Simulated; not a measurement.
# C4H12GaO radical (built from SMILES C[O].[CH3][Ga]([CH3])[CH3]): search for a transition state, part 2 of 3

Gaussian basis; PBE0-D4. Earlier steps stand in the parts before.

### 7 Relaxing after a step of 0.30 Å one way along the mode

downa/in.yaml reads:

```yaml
crystal:
  periodic: [false, false, false]
  atoms:
    - {symbol: H, position_ang: [1.022428, -1.042276, 0.316712]}
    - {symbol: C, position_ang: [-0.420421, -1.682051, 1.129230]}
    - {symbol: Ga, position_ang: [-0.582578, 0.235005, 0.455760]}
    - {symbol: C, position_ang: [-1.520565, 0.388782, -1.277480]}
    - {symbol: C, position_ang: [-0.436632, 1.653929, 1.814237]}
    - {symbol: O, position_ang: [1.435547, -0.297732, -0.038086]}
    - {symbol: C, position_ang: [1.896001, -0.450271, -1.380630]}
    - {symbol: H, position_ang: [-0.198508, -1.903513, 2.156233]}
    - {symbol: H, position_ang: [-0.844639, -2.494207, 0.593734]}
    - {symbol: H, position_ang: [-1.202438, 1.253149, -1.868371]}
    - {symbol: H, position_ang: [-1.382246, -0.512890, -1.884032]}
    - {symbol: H, position_ang: [-2.590572, 0.498096, -1.096278]}
    - {symbol: H, position_ang: [-0.249533, 2.650030, 1.375615]}
    - {symbol: H, position_ang: [-1.370624, 1.708522, 2.388167]}
    - {symbol: H, position_ang: [0.379519, 1.420404, 2.521122]}
    - {symbol: H, position_ang: [1.230274, -1.084902, -1.966473]}
    - {symbol: H, position_ang: [2.902322, -0.880527, -1.392694]}
    - {symbol: H, position_ang: [1.932664, 0.540253, -1.846664]}
basis:
  gaussian: {orbitals: def2-TZVP}
magnetization: {spin_polarized: true, initial_magnetization: 1}
hamiltonian: {xc: pbe0, dispersion: d4}
relax: {f_tol: 0.005, max_steps: 200}
```

Command:

```console
$ dft run in.yaml --threads 4 --pin off --events-out ev --progress --plain --max-ram 66560MiB --backend cuda --devices 0, --max-vram 37GiB
```

What it wrote:

```text
Functional definition: PBE0
  name "PBE0"
  cite "Adamo & Barone, J. Chem. Phys. 110, 6158 (1999) doi:10.1063/1.478522"
  cite "Perdew, Burke & Ernzerhof, Phys. Rev. Lett. 77, 3865 (1996) doi:10.1103/PhysRevLett.77.3865"
  parent pbe
  parameter a = 0.25
  parameter kappa = 0.804
  parameter beta = 0.06672455060314922
  exchange = (1 - a)*pbe_x(kappa = kappa, mu = beta*pi^2/3) + a*exact_x
  correlation = pbe_c(beta = beta)
1812 factors; their error is unknown
mean field evaluation 1: about -58738.6830 eV, gradient 6.3e1 eV
mean field evaluation 2: about -58733.8069 eV, gradient 7.1e1 eV
mean field evaluation 4: about -58754.7862 eV, gradient 3.3e0 eV
mean field evaluation 8: about -58754.8287 eV, gradient 6.9e-2 eV
mean field evaluation 16: about -58754.9974 eV, gradient 3.9e-4 eV
mean field -58754.99743080 eV, -2159.2063300142 hartree, gradient 4.0e-5 eV, S^2 0.754514; 0 other end points of the search recorded, 0 dependent functions left out
the calculation of the forces begins
reference -58754.99747005 eV, -2159.2063314568 hartree; 38, 37 occupied and 237, 238 virtual orbitals, 1812 factors
relax step   1: F+E_penalty+E_count = -58755.32926963 eV  Δ(F+E_penalty+E_count) = +0.000e0 eV  max|allowed force component| = 3.555e0 eV/Å  Δτ_max = 0.0000 Å  (35 SCF iters, accepted)
these checks for a lower state are left out or cut short: starts, cluster_reference, orbital_swaps, neighbouring_geometries, increment
1812 factors; their error is unknown
mean field -58755.28920334 eV, -2159.2170524573 hartree, gradient 6.0e-5 eV, S^2 0.754776; 0 other end points of the search recorded, 0 dependent functions left out
the calculation of the forces begins
reference -58755.28924293 eV, -2159.2170539123 hartree; 38, 37 occupied and 237, 238 virtual orbitals, 1812 factors
relax step   2: F+E_penalty+E_count = -58755.61820893 eV  Δ(F+E_penalty+E_count) = -2.889e-1 eV  max|allowed force component| = 4.487e-1 eV/Å  Δτ_max = 0.1374 Å  (38 SCF iters, accepted)
these checks for a lower state are left out or cut short: starts, cluster_reference, orbital_swaps, neighbouring_geometries, increment
1812 factors; their error is unknown
mean field evaluation 32: about -58755.3134 eV, gradient 7.8e-3 eV
mean field -58755.31339972 eV, -2159.2179416580 hartree, gradient 5.4e-5 eV, S^2 0.754640; 0 other end points of the search recorded, 0 dependent functions left out
the calculation of the forces begins
reference -58755.31343938 eV, -2159.2179431155 hartree; 38, 37 occupied and 237, 238 virtual orbitals, 1812 factors
relax step   3: F+E_penalty+E_count = -58755.64154658 eV  Δ(F+E_penalty+E_count) = -2.334e-2 eV  max|allowed force component| = 1.125e0 eV/Å  Δτ_max = 0.1902 Å  (36 SCF iters, accepted)
[... from here on, the SCF cycles and remarks between the steps are left out ...]
relax step   4: F+E_penalty+E_count = -58755.70046566 eV  Δ(F+E_penalty+E_count) = -5.892e-2 eV  max|allowed force component| = 7.175e-1 eV/Å  Δτ_max = 0.0671 Å  (38 SCF iters, accepted)
relax step   5: F+E_penalty+E_count = -58755.74356785 eV  Δ(F+E_penalty+E_count) = -4.310e-2 eV  max|allowed force component| = 6.280e-1 eV/Å  Δτ_max = 0.2000 Å  (37 SCF iters, accepted)
relax step   6: F+E_penalty+E_count = -58755.74546579 eV  Δ(F+E_penalty+E_count) = -1.898e-3 eV  max|allowed force component| = 3.774e-1 eV/Å  Δτ_max = 0.0751 Å  (37 SCF iters, accepted)
relax step   7: F+E_penalty+E_count = -58755.75262044 eV  Δ(F+E_penalty+E_count) = -7.155e-3 eV  max|allowed force component| = 3.395e-1 eV/Å  Δτ_max = 0.0699 Å  (37 SCF iters, accepted)
relax step   8: F+E_penalty+E_count = -58755.75529120 eV  Δ(F+E_penalty+E_count) = -2.671e-3 eV  max|allowed force component| = 7.595e-2 eV/Å  Δτ_max = 0.0222 Å  (36 SCF iters, accepted)
relax step   9: F+E_penalty+E_count = -58755.75607794 eV  Δ(F+E_penalty+E_count) = -7.867e-4 eV  max|allowed force component| = 6.811e-2 eV/Å  Δτ_max = 0.0394 Å  (37 SCF iters, accepted)
relax step  10: F+E_penalty+E_count = -58755.75657070 eV  Δ(F+E_penalty+E_count) = -4.928e-4 eV  max|allowed force component| = 4.130e-2 eV/Å  Δτ_max = 0.0312 Å  (36 SCF iters, accepted)
relax step  11: F+E_penalty+E_count = -58755.75684806 eV  Δ(F+E_penalty+E_count) = -2.774e-4 eV  max|allowed force component| = 7.182e-2 eV/Å  Δτ_max = 0.0466 Å  (35 SCF iters, accepted)
relax step  12: F+E_penalty+E_count = -58755.75684414 eV  Δ(F+E_penalty+E_count) = +3.919e-6 eV  max|allowed force component| = 1.147e-1 eV/Å  Δτ_max = 0.0677 Å  (37 SCF iters, rejected (line search))
relax step  13: F+E_penalty+E_count = -58755.75761334 eV  Δ(F+E_penalty+E_count) = -7.653e-4 eV  max|allowed force component| = 2.933e-2 eV/Å  Δτ_max = 0.0331 Å  (35 SCF iters, accepted)
relax step  14: F+E_penalty+E_count = -58755.75799884 eV  Δ(F+E_penalty+E_count) = -3.855e-4 eV  max|allowed force component| = 8.276e-2 eV/Å  Δτ_max = 0.0671 Å  (37 SCF iters, accepted)
relax step  15: F+E_penalty+E_count = -58755.75834360 eV  Δ(F+E_penalty+E_count) = -3.448e-4 eV  max|allowed force component| = 5.805e-2 eV/Å  Δτ_max = 0.0114 Å  (36 SCF iters, accepted)
relax step  16: F+E_penalty+E_count = -58755.75918870 eV  Δ(F+E_penalty+E_count) = -8.451e-4 eV  max|allowed force component| = 4.741e-2 eV/Å  Δτ_max = 0.0723 Å  (35 SCF iters, accepted)
relax step  17: F+E_penalty+E_count = -58755.75954439 eV  Δ(F+E_penalty+E_count) = -3.557e-4 eV  max|allowed force component| = 5.591e-2 eV/Å  Δτ_max = 0.0444 Å  (36 SCF iters, accepted)
relax step  18: F+E_penalty+E_count = -58755.75975621 eV  Δ(F+E_penalty+E_count) = -2.118e-4 eV  max|allowed force component| = 8.779e-2 eV/Å  Δτ_max = 0.0559 Å  (38 SCF iters, accepted)
relax step  19: F+E_penalty+E_count = -58755.75975831 eV  Δ(F+E_penalty+E_count) = -2.098e-6 eV  max|allowed force component| = 1.569e-1 eV/Å  Δτ_max = 0.0708 Å  (36 SCF iters, accepted)
relax step  20: F+E_penalty+E_count = -58755.76047839 eV  Δ(F+E_penalty+E_count) = -7.201e-4 eV  max|allowed force component| = 6.788e-2 eV/Å  Δτ_max = 0.0097 Å  (37 SCF iters, accepted)
relax step  21: F+E_penalty+E_count = -58755.76073053 eV  Δ(F+E_penalty+E_count) = -2.521e-4 eV  max|allowed force component| = 1.386e-2 eV/Å  Δτ_max = 0.0165 Å  (36 SCF iters, accepted)
relax step  22: F+E_penalty+E_count = -58755.76088966 eV  Δ(F+E_penalty+E_count) = -1.591e-4 eV  max|allowed force component| = 1.453e-2 eV/Å  Δτ_max = 0.0256 Å  (38 SCF iters, accepted)
relax step  23: F+E_penalty+E_count = -58755.76098882 eV  Δ(F+E_penalty+E_count) = -9.916e-5 eV  max|allowed force component| = 6.303e-2 eV/Å  Δτ_max = 0.0671 Å  (37 SCF iters, accepted)
relax step  24: F+E_penalty+E_count = -58755.76111712 eV  Δ(F+E_penalty+E_count) = -1.283e-4 eV  max|allowed force component| = 2.925e-2 eV/Å  Δτ_max = 0.0082 Å  (31 SCF iters, accepted)
relax step  25: F+E_penalty+E_count = -58755.76117485 eV  Δ(F+E_penalty+E_count) = -5.772e-5 eV  max|allowed force component| = 1.028e-2 eV/Å  Δτ_max = 0.0109 Å  (37 SCF iters, accepted)
relax step  26: F+E_penalty+E_count = -58755.76124160 eV  Δ(F+E_penalty+E_count) = -6.675e-5 eV  max|allowed force component| = 5.757e-3 eV/Å  Δτ_max = 0.0196 Å  (37 SCF iters, accepted)
relax step  27: F+E_penalty+E_count = -58755.76128863 eV  Δ(F+E_penalty+E_count) = -4.703e-5 eV  max|allowed force component| = 2.285e-2 eV/Å  Δτ_max = 0.0373 Å  (37 SCF iters, accepted)
relax step  28: F+E_penalty+E_count = -58755.76130755 eV  Δ(F+E_penalty+E_count) = -1.893e-5 eV  max|allowed force component| = 1.618e-2 eV/Å  Δτ_max = 0.0033 Å  (31 SCF iters, accepted)
relax step  29: F+E_penalty+E_count = -58755.76132812 eV  Δ(F+E_penalty+E_count) = -2.057e-5 eV  max|allowed force component| = 8.145e-3 eV/Å  Δτ_max = 0.0116 Å  (37 SCF iters, accepted)
relax step  30: F+E_penalty+E_count = -58755.76133364 eV  Δ(F+E_penalty+E_count) = -5.521e-6 eV  max|allowed force component| = 6.503e-3 eV/Å  Δτ_max = 0.0075 Å  (37 SCF iters, accepted)
these checks for a lower state are left out or cut short: starts, cluster_reference, orbital_swaps, neighbouring_geometries, increment
1812 factors; their error is unknown
mean field evaluation 224: about -58755.4321 eV, gradient 3.6e-4 eV
mean field -58755.43209964 eV, -2159.2223037995 hartree, gradient 1.5e-5 eV, S^2 0.754531; 0 other end points of the search recorded, 0 dependent functions left out
the calculation of the forces begins
reference -58755.43213964 eV, -2159.2223052694 hartree; 38, 37 occupied and 237, 238 virtual orbitals, 1812 factors
relax step  31: F+E_penalty+E_count = -58755.76133713 eV  Δ(F+E_penalty+E_count) = -3.484e-6 eV  max|allowed force component| = 4.060e-3 eV/Å  Δτ_max = 0.0062 Å  (30 SCF iters, accepted)
1812 factors; their error is unknown
mean field -58755.43209964 eV, -2159.2223037995 hartree, gradient 2.3e-5 eV, S^2 0.754531; 1 other end points of the search recorded, 0 dependent functions left out
the calculation of the forces begins
reference -58755.43213964 eV, -2159.2223052694 hartree; 38, 37 occupied and 237, 238 virtual orbitals, 1812 factors
Total energy: -58755.76137713 eV, -2159.2344045239 hartree
Atom 0 at     1.446277    -1.418816     0.009397 Å, force    -0.000103    -0.000800     0.000779 eV/Å
Atom 1 at    -0.849045    -1.759060     1.413932 Å, force    -0.000417    -0.000767     0.001462 eV/Å
Atom 2 at    -0.659511    -0.002823     0.535582 Å, force    -0.000892    -0.000912     0.000186 eV/Å
Atom 3 at    -1.496812     0.186585    -1.255919 Å, force     0.000011     0.000181    -0.000007 eV/Å
Atom 4 at    -0.283465     1.588528     1.648130 Å, force    -0.000418     0.000315    -0.000200 eV/Å
Atom 5 at     1.412712    -0.461458    -0.093737 Å, force     0.000842    -0.000566    -0.000630 eV/Å
Atom 6 at     1.910308    -0.080006    -1.371531 Å, force    -0.000507    -0.000111     0.004060 eV/Å
Atom 7 at    -0.526160    -1.968771     2.433482 Å, force    -0.000956    -0.000365    -0.002940 eV/Å
Atom 8 at    -1.370081    -2.605710     0.967009 Å, force     0.001334     0.001779     0.001432 eV/Å
Atom 9 at    -1.083708     1.024574    -1.823588 Å, force    -0.000079    -0.000229     0.000044 eV/Å
Atom 10 at    -1.398057    -0.720137    -1.859128 Å, force     0.000074     0.000136     0.000199 eV/Å
Atom 11 at    -2.567912     0.378027    -1.139990 Å, force     0.000213     0.000088    -0.000017 eV/Å
Atom 12 at     0.152723     2.397676     1.056592 Å, force     0.000335     0.000174    -0.000083 eV/Å
Atom 13 at    -1.205359     1.973064     2.093783 Å, force    -0.000086     0.000009     0.000054 eV/Å
Atom 14 at     0.404291     1.351661     2.463008 Å, force     0.000256    -0.000273     0.000187 eV/Å
Atom 15 at     1.305537    -0.499748    -2.178606 Å, force     0.000113    -0.000064    -0.001862 eV/Å
Atom 16 at     2.951814    -0.389955    -1.481499 Å, force     0.000165     0.000421    -0.000816 eV/Å
Atom 17 at     1.856448     1.006169    -1.416817 Å, force     0.000114     0.000982    -0.001848 eV/Å
Dipole moment:     0.548755    -0.243679    -0.397034 e Å
```

Run time: 89 s. Hardware: 1 × a share of an NVIDIA H100 with 4 threads of AMD EPYC 7R13, shared host; peak host memory 1 GiB.

Step by step:

| step | energy from step 1 (eV) | largest force component (eV/Å) |
| --- | --- | --- |
| 1 | 0.0000 | 3.5545 |
| 2 | -0.2889 | 0.4487 |
| 3 | -0.3123 | 1.1252 |
| 4 | -0.3712 | 0.7175 |
| 5 | -0.4143 | 0.6280 |
| 6 | -0.4162 | 0.3774 |
| 7 | -0.4233 | 0.3395 |
| 8 | -0.4260 | 0.0759 |
| 9 | -0.4268 | 0.0681 |
| 10 | -0.4273 | 0.0413 |
| 11 | -0.4276 | 0.0718 |
| 12 | -0.4276 | 0.1147 |
| 13 | -0.4283 | 0.0293 |
| 14 | -0.4287 | 0.0828 |
| 15 | -0.4291 | 0.0580 |
| 16 | -0.4299 | 0.0474 |
| 17 | -0.4303 | 0.0559 |
| 18 | -0.4305 | 0.0878 |
| 19 | -0.4305 | 0.1569 |
| 20 | -0.4312 | 0.0679 |
| 21 | -0.4315 | 0.0139 |
| 22 | -0.4316 | 0.0145 |
| 23 | -0.4317 | 0.0630 |
| 24 | -0.4318 | 0.0292 |
| 25 | -0.4319 | 0.0103 |
| 26 | -0.4320 | 0.0058 |
| 27 | -0.4320 | 0.0228 |
| 28 | -0.4320 | 0.0162 |
| 29 | -0.4321 | 0.0081 |
| 30 | -0.4321 | 0.0065 |
| 31 | -0.4321 | 0.0041 |

Distances of close pairs at the start and the end, largest changes first:

```csv
bond,before (Å),after (Å),change (Å)
Ga3–O6,2.145,2.214,+0.069
C2–Ga3,2.038,1.973,-0.066
H1–O6,0.922,0.963,+0.041
C2–H9,1.061,1.090,+0.029
C2–H8,1.074,1.090,+0.016
C5–H15,1.105,1.092,-0.012
C5–H13,1.104,1.093,-0.011
Ga3–C4,1.977,1.987,+0.010
```

(Continued in part 3 of 3.)
